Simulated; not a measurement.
A first try at a small convex hull of the Ti-Nb system, using the program's Python interface.

Input file `tinb_tinb_cmmm.vasp`:
```text
TiNb
1.0
   1.64100443   -2.31804545    0.00000000
   1.64100443    2.31804545    0.00000000
   0.00000000    0.00000000    4.64594597
Ti Nb
1 1
Direct
   0.50000000    0.50000000    0.50000000
   0.00000000    0.00000000    0.00000000
```

Input file `tinb_ti3nb_pm_3m.extxyz`:
```text
4
Lattice="4.133433 0.0 0.0 0.0 4.133433 0.0 0.0 0.0 4.133433" Properties=species:S:1:pos:R:3 pbc="T T T"
Ti    0.00000000    2.06671650    2.06671650
Ti    2.06671650    0.00000000    2.06671650
Ti    2.06671650    2.06671650    0.00000000
Nb    0.00000000    0.00000000    0.00000000
```

`tinb_ti.extxyz`
```text
2
Lattice="2.95 0.0 0.0 -1.475 2.55477494 0.0 0.0 0.0 4.68" Properties=species:S:1:pos:R:3 pbc="T T T"
Ti   -0.00000000    1.70318329    1.17000000
Ti    1.47500000    0.85159165    3.51000000
```

The script reads `tinb_nb.extxyz`:
```text
1
Lattice="-1.66395 1.66395 1.66395 1.66395 -1.66395 1.66395 1.66395 1.66395 -1.66395" Properties=species:S:1:pos:R:3 pbc="T T T"
Nb    0.00000000    0.00000000    0.00000000
```

Script `hull_tinb.py`:
```python
"""Stability of Ti-Nb compounds against each other, after relaxing atoms and volume at fixed cell shape."""

from collections import Counter

import dft as az
from ase.io import read
import numpy as np
import pandas as pd
from scipy.spatial import ConvexHull


def solve(name, crystal):
    calc = (
        crystal.calculation()
        .functional("PBEsol")
        .basis(550)
        .kpoints(spacing=0.3)
        .occupations("gaussian", width=0.1)
    )
    calc = calc.relax(force_tolerance=0.01, max_steps=30, fix_cell=["shape"])
    return calc.run(threads=1, pin="off")


def counts(outcome):
    return Counter(site.symbol for site in outcome.lattice.sites)

def formation_energy(outcome, mu):
    n = counts(outcome)
    return (outcome.report["energy_sigma0_ev"] - sum(k * mu[element] for element, k in n.items())) / sum(n.values())

phases = {}
atoms = read("tinb_tinb_cmmm.vasp", format="poscar")
tinb_cmmm = az.Crystal.from_ase(atoms)
phases["TiNb Cmmm"] = tinb_cmmm
ti3nb_pm_3m = az.Crystal.from_extxyz("tinb_ti3nb_pm_3m.extxyz")
phases["Ti3Nb Pm-3m"] = ti3nb_pm_3m
ti = az.Crystal.from_extxyz("tinb_ti.extxyz")
phases["Ti"] = ti
nb = az.Crystal.from_extxyz("tinb_nb.extxyz")
phases["Nb"] = nb

done = {name: solve(name, crystal) for name, crystal in phases.items()}

# chemical potentials of the elements at zero temperature
references = {"Ti": "Ti", "Nb": "Nb"}
mu = {element: done[name].report["energy_sigma0_ev"] / len(done[name].lattice.sites) for element, name in references.items()}
points = sorted((counts(o)["Nb"] / len(o.lattice.sites), formation_energy(o, mu), name) for name, o in done.items())

xy = np.array([(x, e) for x, e, _ in points] + [(0.5, 10.0)])
hull = sorted(tuple(xy[i]) for i in ConvexHull(xy).vertices if xy[i, 1] < 5)
rows = [(name, x, e, e - np.interp(x, *zip(*hull))) for x, e, name in points]
print(pd.DataFrame(rows, columns=["phase", "x(Nb)", "E_form (eV/atom)", "above hull (eV/atom)"]).round(4).to_string(index=False))
print("on the hull of these phases:", ", ".join(row[0] for row in rows if row[3] < 1e-6))
```

```console
$ python hull_tinb.py
Traceback (most recent call last):
  File "hull_tinb.py", line 32, in <module>
    atoms = read("tinb_tinb_cmmm.vasp", format="poscar")
  ...
ase.io.formats.UnknownFileTypeError: poscar
$ echo $?
1
```
(Library frames cut from the traceback.)

Why does it end like this?

The correction:

```diff
--- before
+++ after
@@ -31,3 +31,3 @@
 phases = {}
-atoms = read("tinb_tinb_cmmm.vasp", format="poscar")
+atoms = read("tinb_tinb_cmmm.vasp", format="vasp")
 tinb_cmmm = az.Crystal.from_ase(atoms)
```

The mended script runs so:

Running `python hull_tinb.py` prints:
```text
      phase  x(Nb)  E_form (eV/atom)  above hull (eV/atom)
         Ti   0.00            0.0000                0.0000
Ti3Nb Pm-3m   0.25            0.0875                0.0875
  TiNb Cmmm   0.50            0.0329                0.0329
         Nb   1.00            0.0000                0.0000
on the hull of these phases: Ti, Nb
```

What to keep in mind:
- Atoms and volume are relaxed with the cell's shape held, which in cells of lower than cubic symmetry can hide stresses and shift volumes.
- The cells come from databases of deposited and of computed structures, and not all need be stable phases.
- Differences under about 40 meV an atom lie within the error of mesh and functional, so such verdicts may flip; only the cells listed enter the hull.
- Hardware and time: 36 s on 1 thread of Arm Neoverse V2, on a shared host, peak memory 0.56 GiB.
